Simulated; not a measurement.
# BaZn: candidate structures

Aim: relax 2 candidate structures of BaZn by the same steps and rank them by energy.

Method: DFT PBE, scalar-relativistic, plane waves, PAW.

1 further run of the same task is left out (it didn't finish).

## Step 1: The structure to begin with

Symmetry: Pm-3m, No. 221, cubic system. The conventional cell has a = 4.079 Å, b = 4.079 Å, c = 4.079 Å, α = 90.00°, β = 90.00°, γ = 90.00°. Around Ba (site symmetry m-3m) lie 8 Zn at 3.53 Å. Zn (site symmetry m-3m) is surrounded by 8 Ba at 3.53 Å.

Coordinates:

```
CELL_PARAMETERS angstrom
4.07851 0.00000 0.00000
0.00000 4.07851 0.00000
0.00000 0.00000 4.07851
ATOMIC_POSITIONS crystal
Ba 0.00000 0.00000 0.00000
Zn 0.50000 0.50000 0.50000
```

This is candidate A: structure listed in a database for this formula (Pm-3m, No. 221).

## Step 2: Probe: one point at the start (candidate A)

Contents of input.yaml:

```yaml
crystal:
  lattice:
    - [4.07851334, 0.0, 0.0]
    - [0.0, 4.07851334, 0.0]
    - [0.0, 0.0, 4.07851334]
  atoms:
    - { symbol: Ba, position: [0.0, 0.0, 0.0] }
    - { symbol: Zn, position: [0.5, 0.5, 0.5] }
basis:
  ecutwfc: 420
kpoints:
  mp_grid: { grid: [4, 4, 4] }
hamiltonian:
  xc: pbe
scf:
  occupations: { method: gaussian, width: 0.1 }
  lower_state_search: "off"
output:
  forces: true
  stress: true
  eigenvalues: true
```

On the command line:

```console
dft run input.yaml --threads 1 --pin off --max-ram 2560MiB --backend cpu --events-out ev --progress --plain --runs-dir out
```

Output, shortened:

```text
Warning: RAYON_NUM_THREADS=1 ignored (pool sized by the plan → 1); use --threads N
[...]
Pseudopotentials: kind: paw
Pseudopotential: Ba, paw, valence charge 10, recommended cutoff 420 eV (normal), Ba.paw
Pseudopotential: Zn, paw, valence charge 12, recommended cutoff 420 eV (normal), Zn.paw
Functional definition: PBE
[...]
Crystal: 2 atoms, lattice volume = 67.843 Å³
Basis set: ecut = 420 eV, 1357 PW (Γ), exchange–correlation on 60×60×60 points (8 copies of the dense FFT grid, shifted against one another)
Bands: 15, of which v1, the nominal top of the filled ones, is band 11 counted from 1 (10 counted from 0)
Symmetry: 48 space group operations
Space group: Pm-3m (ITA 221), of the structure as read, at distance tolerance 4.1e-5 Å
k-points: 10 of 64
[...]
SCF iter   1: F=—  HF=-9268.911645 eV  |F-HF|=—  |Δ(HF+E_count)|=         —  Δρ=1.07e-3  dr2=4.53e-4  ethr=1.77e-3  ⟨swp⟩=7.3  Hψ=969  notcnv=0
[...]
SCF iter   8: F=-9268.911683 eV  HF=-9268.911683 eV  |F-HF|=3.06e-10  |Δ(HF+E_count)|=   1.92e-7  Δρ=1.21e-6  dr2=7.98e-10  ethr=4.55e-10  ⟨swp⟩=3.6  Hψ=657  notcnv=0
[...]
SCF converged after 8 iterations
Free energy (F): -9268.911683 eV
[...]
E sigma→0 (E₀):  -9268.903191 eV
Entropy (-TS):   -0.016983 eV (-8.491 meV/atom)
Fermi energy:    7.736534 eV
[...]
--- Forces (eV/Å), atoms counted from 1 ---
  atom   1  Ba    -0.00000000    -0.00000000     0.00000000
  atom   2  Zn     0.00000000    -0.00000000    -0.00000000
[...]
--- Stress (GPa, compression-positive) ---
       -0.159899       0.000000       0.000000
       -0.000000      -0.159899       0.000000
        0.000000      -0.000000      -0.159899
  P = ⅓ Tr σ = -0.1599 GPa (-1.599 kbar)
--- Band table (eV; the first three rows and the last of 10) ---
  k-point 0: bands = ["-20.4259", "-5.4053", "-5.4053", "-5.4053", "0.8271", "0.8271", "0.8928", "0.8928", "0.8928", "2.5130", "8.3982", "8.3982", "11.4237", "11.4237", "11.4237"]
[...]
```

Wall time 1.2 s (1 thread of Arm Neoverse V1, shared host); peak memory 0.3 GiB.

The probe gives pressure -0.2 GPa, largest force 0.00 eV/Å, gap on this mesh none (metal). By this gap the next run takes a mesh of 14×14×14.

## Step 3: Relaxing cell and atoms (candidate A)

Changes to input.yaml since step 2:

```diff
@@ -11,3 +11,3 @@
 kpoints:
-  mp_grid: { grid: [4, 4, 4] }
+  mp_grid: { grid: [14, 14, 14] }
 hamiltonian:
@@ -16,3 +16,2 @@
   occupations: { method: gaussian, width: 0.1 }
-  lower_state_search: "off"
 output:
@@ -21 +20,6 @@
   eigenvalues: true
+relax:
+  adjacent_minimum: "off"
+  f_tol: 0.01
+  max_steps: 80
+  cell: { stress_tol: 0.05 }
```

On the command line:

```console
dft run input.yaml --threads 1 --pin off --max-ram 2560MiB --backend cpu --events-out ev --progress --plain --runs-dir out
```

Output, shortened:

```text
Warning: RAYON_NUM_THREADS=1 ignored (pool sized by the plan → 1); use --threads N
[...]
Pseudopotentials: kind: paw
Pseudopotential: Ba, paw, valence charge 10, recommended cutoff 420 eV (normal), Ba.paw
Pseudopotential: Zn, paw, valence charge 12, recommended cutoff 420 eV (normal), Zn.paw
Functional definition: PBE
[...]
Crystal: 2 atoms, lattice volume = 67.843 Å³
Basis set: ecut = 420 eV, 1357 PW (Γ), exchange–correlation on 60×60×60 points (8 copies of the dense FFT grid, shifted against one another)
Bands: 15, of which v1, the nominal top of the filled ones, is band 11 counted from 1 (10 counted from 0)
Symmetry: 48 space group operations
Space group: Pm-3m (ITA 221), of the structure as read, at distance tolerance 4.1e-5 Å
k-points: 120 of 2744
[...]
SCF iter   1: F=—  HF=-9268.931968 eV  |F-HF|=—  |Δ(HF+E_count)|=         —  Δρ=1.18e-3  dr2=4.45e-4  ethr=1.77e-3  ⟨swp⟩=7.4  Hψ=12029  notcnv=0
[...]
        0.003724       0.000000       0.000000
        0.000000       0.003724       0.000000
        0.000000       0.000000       0.003724
  P = ⅓ Tr σ = 0.0037 GPa (0.037 kbar)
--- Band table (eV; the first three rows and the last of 120) ---
  k-point 0: bands = ["-20.6182", "-5.6031", "-5.6031", "-5.6031", "0.7043", "0.7043", "0.7668", "0.7668", "0.7668", "2.3978", "8.2443", "8.2443", "11.2364", "11.2364", "11.2364"]
[...]
--- Relaxed structure (3 steps of the walk, 3 accepted, 1 SCFs on fresh bases) ---
  F+E_penalty+E_count = -9268.93326274 eV   max|allowed force component| = 2.117e-29 eV/Å   (the final SCF, on the basis selected at the relaxed cell)
  cell:  # Å, volume = 68.8922 Å³
    - [4.099429251532344, 3.1697597001373255e-34, -1.925929944387236e-34]
    - [3.4907480242018654e-34, 4.099429251532344, -3.209883240645393e-35]
    - [-3.209883240645393e-34, -3.209883240645393e-35, 4.099429251532344]
  atoms:
    - { symbol: Ba, position: [9.837785808870063e-37, 1.59864018762809e-36, -3.4358069902128038e-46] }
    - { symbol: Zn, position: [0.49999999999999994, 0.49999999999999994, 0.49999999999999994] }
```

Run time: 38 s. Hardware: 1 thread of Arm Neoverse V1, shared host; peak memory 0.42 GiB.

The steps of the relaxation:

| step | E - E(step 1) (eV/cell) | largest force component (eV/Å) | pressure (GPa) | volume (Å³) |
| --- | --- | --- | --- | --- |
| 1 | 0.0000 | 0.0000 | 0.34 | 67.84 |
| 2 | -0.0008 | 0.0000 | 0.15 | 68.42 |
| 3 | -0.0010 | 0.0000 | 0.00 | 68.89 |
| 4 | -0.0011 | 0.0000 | 0.00 | 68.89 |

Step 1 is the start. Step 4 repeats the geometry before it on a plane-wave basis chosen anew for that cell, so its energy need not be comparable with the rows above.

|  | before | after | change |
| --- | --- | --- | --- |
| a (Å) | 4.079 | 4.099 | +0.5 % |
| b (Å) | 4.079 | 4.099 | +0.5 % |
| c (Å) | 4.079 | 4.099 | +0.5 % |
| volume (Å³/atom) | 33.92 | 34.45 | +1.5 % |
| shortest distance (Å) | 3.532 | 3.550 | +0.5 % |
| space group (0.01 Å) | Pm-3m | Pm-3m | same |

Forces and stress were held to the start's 48 operations: a distortion of lower symmetry was not tested.

## Step 4: Candidate B: CrB type (Cmcm, No. 63)

Symmetry: Cmcm, No. 63, orthorhombic system. Conventional cell: a = 4.683 Å, b = 12.357 Å, c = 4.652 Å, α = 90.00°, β = 90.00°, γ = 90.00°. Around Ba (site symmetry m2m) lie 7 Zn at 3.37 to 3.76 Å. Zn (site symmetry m2m) has 2 Zn at 2.63 Å as nearest neighbours.

```cif
data_structure
_symmetry_space_group_name_H-M 'P 1'
_symmetry_Int_Tables_number 1
_cell_length_a 6.6073
_cell_length_b 6.6073
_cell_length_c 4.6516
_cell_angle_alpha 90.000
_cell_angle_beta 90.000
_cell_angle_gamma 138.486
_cell_volume 134.59
loop_
_atom_site_label
_atom_site_type_symbol
_atom_site_fract_x
_atom_site_fract_y
_atom_site_fract_z
_atom_site_occupancy
Ba1 Ba 0.85400 0.14600 0.75000 1
Ba2 Ba 0.14600 0.85400 0.25000 1
Zn1 Zn 0.55000 0.45000 0.75000 1
Zn2 Zn 0.45000 0.55000 0.25000 1
```

## Step 5: A first look at the start (candidate B)

Contents of input.yaml:

```yaml
crystal:
  lattice:
    - [2.3416278342, -6.1784166843, 0.0]
    - [2.3416278342, 6.1784166843, 0.0]
    - [0.0, 0.0, 4.6516120491]
  atoms:
    - { symbol: Ba, position: [0.854, 0.146, 0.75] }
    - { symbol: Ba, position: [0.146, 0.854, 0.25] }
    - { symbol: Zn, position: [0.55, 0.45, 0.75] }
    - { symbol: Zn, position: [0.45, 0.55, 0.25] }
basis:
  ecutwfc: 420
kpoints:
  mp_grid: { grid: [4, 4, 4] }
hamiltonian:
  xc: pbe
scf:
  occupations: { method: gaussian, width: 0.1 }
  lower_state_search: "off"
output:
  forces: true
  stress: true
  eigenvalues: true
```

On the command line:

```console
dft run input.yaml --threads 1 --pin off --max-ram 2560MiB --backend cpu --events-out ev --progress --plain --runs-dir out
```

Output, shortened:

```text
Warning: RAYON_NUM_THREADS=1 ignored (pool sized by the plan → 1); use --threads N
[...]
Pseudopotentials: kind: paw
Pseudopotential: Ba, paw, valence charge 10, recommended cutoff 420 eV (normal), Ba.paw
Pseudopotential: Zn, paw, valence charge 12, recommended cutoff 420 eV (normal), Zn.paw
Functional definition: PBE
[...]
Crystal: 4 atoms, lattice volume = 134.595 Å³
Basis set: ecut = 420 eV, 2593 PW (Γ), exchange–correlation on 90×90×64 points (8 copies of the dense FFT grid, shifted against one another)
Bands: 27, of which v1, the nominal top of the filled ones, is band 22 counted from 1 (21 counted from 0)
Symmetry: 8 space group operations
Space group: Cmcm (ITA 63), of the structure as read, at distance tolerance 5.1e-5 Å
k-points: 21 of 64
[...]
SCF iter   1: F=—  HF=-18537.749717 eV  |F-HF|=—  |Δ(HF+E_count)|=         —  Δρ=2.60e-3  dr2=1.51e-2  ethr=1.77e-3  ⟨swp⟩=8.6  Hψ=2873  notcnv=0
[...]
SCF iter   9: F=-18537.745282 eV  HF=-18537.745282 eV  |F-HF|=2.33e-8  |Δ(HF+E_count)|=   3.82e-8  Δρ=4.80e-6  dr2=2.25e-8  ethr=2.27e-10  ⟨swp⟩=5.0  Hψ=2284  notcnv=0
[...]
SCF converged after 9 iterations
Free energy (F): -18537.745282 eV
[...]
E sigma→0 (E₀):  -18537.732720 eV
Entropy (-TS):   -0.025124 eV (-6.281 meV/atom)
Fermi energy:    8.201378 eV
[...]
--- Forces (eV/Å), atoms counted from 1 ---
  atom   1  Ba     0.00000000     0.07950068     0.00000000
  atom   2  Ba     0.00000000    -0.07950068     0.00000000
  atom   3  Zn     0.00000000    -0.20417668     0.00000000
  atom   4  Zn     0.00000000     0.20417668     0.00000000
[...]
--- Stress (GPa, compression-positive) ---
        1.663992       0.000000       0.000000
        0.000000       1.011424       0.000000
        0.000000       0.000000       2.027803
  P = ⅓ Tr σ = 1.5677 GPa (15.677 kbar)
--- Band table (eV; the first three rows and the last of 21) ---
[... band rows left out ...]
[...]
```

It took 6.5 s on 1 thread of Arm Neoverse V1, shared host; peak memory 0.4 GiB.

Read-out: pressure 1.6 GPa, largest force 0.20 eV/Å, gap on this mesh none (metal). The gap decides the next run's mesh: 10×10×10 points.

[end of part 1 of 2]
